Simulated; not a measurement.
# MoIr4: from a guess to a relaxed structure, part 3 of 3

The task: take a trial cell of MoIr4 to zero force and stress.

DFT PBE, scalar-relativistic, plane waves, PAW. The steps go on from the part before.

## 5. Variant: accuracy medium

Input file input.yaml:

```yaml
crystal:
  lattice:
    - [1.3715317392, 0.7918542188, 11.2855717465]
    - [-1.3715317392, 0.7918542188, 11.2855717465]
    - [0.0, -1.5837084376, 11.2855717465]
  atoms:
    - { symbol: Mo, position: [0.0, 0.0, 0.0] }
    - { symbol: Ir, position: [0.3995310094, 0.3995310094, 0.3995310094] }
    - { symbol: Ir, position: [0.8006615305, 0.8006615305, 0.8006615305] }
    - { symbol: Ir, position: [0.1993384695, 0.1993384695, 0.1993384695] }
    - { symbol: Ir, position: [0.6004689906, 0.6004689906, 0.6004689906] }
basis:
  ecutwfc: 420
kpoints:
  mp_grid: { grid: [18, 18, 18] }
hamiltonian:
  xc: pbe
scf:
  occupations: { method: gaussian, width: 0.1 }
output:
  forces: true
  eigenvalues: true
  stress: true
accuracy: medium
```

Launch:

```sh
$ dft run input.yaml --threads 4 --pin off --max-ram 8192MiB --backend cpu --events-out ev --progress --plain --runs-dir out
```

Log, cut to the lines that bear on the results:

```text
Warning: RAYON_NUM_THREADS=4 ignored (pool sized by the plan → 4); use --threads N
[...]
Pseudopotentials: kind: paw
Pseudopotential: Mo, paw, valence charge 14, recommended cutoff 420 eV (normal), Mo.paw
Pseudopotential: Ir, paw, valence charge 17, recommended cutoff 420 eV (normal), Ir.paw
Functional definition: PBE
[...]
Crystal: 5 atoms, lattice volume = 73.540 Å³
[...]
  atom   2  Ir     0.00000000     0.00000000    -0.00394963
  atom   3  Ir    -0.00000000    -0.00000000     0.00639922
  atom   4  Ir    -0.00000000     0.00000000    -0.00639922
  atom   5  Ir     0.00000000    -0.00000000     0.00394963
[...]
--- Stress (GPa, compression-positive) ---
        0.018984       0.000000       0.000000
        0.000000       0.018984      -0.000000
        0.000000      -0.000000       0.014138
  P = ⅓ Tr σ = 0.0174 GPa (0.174 kbar)
--- Band table (eV; the first three rows and the last of 580) ---
[...]
```

Run time: 25 s. Hardware: 4 threads of Intel Xeon Platinum 8259CL at 2.50GHz (Skylake/Cascade Lake), shared host; peak memory 1.5 GiB.

```tsv
run	ending	energy change	pressure (GPa)	gap (eV)	force (eV/Å)	cycles	time
step 4	converged	0	0.0	0.00	0.01	-	3.6 min
variant	converged	0.0 meV/atom	0.0	0.00	0.01	7	25 s
```

The changed input (accuracy level) leaves the energy the same to the digits printed.

## 6. Summary of results

The summary covers parts 1 to 3. Changes of volume or cell count from the first structure of part 1.

| quantity | value |
| --- | --- |
| symmetry at the end (tolerance 0.05 Å) | space group R-3m (No. 166) |
| conventional cell | a = 2.743 Å, b = 2.743 Å, c = 33.857 Å, α = 90.00°, β = 90.00°, γ = 120.00° |
| volume | 14.71 Å³/atom |
| energy over the elements | -0.07 eV/atom |
| gap on the mesh | none (metal) |

**Reading.** The space group R-3m (No. 166) is kept, and the volume per atom shrinks by 0.6 % from the first guess. It lies below the elements, which doesn't yet make it stable: competing phases were not computed in this session. No finished test with a distortion of lower symmetry is shown, so the end may be a saddle point. Spin-orbit coupling is left out for Ir. Other magnetic orders were not searched.
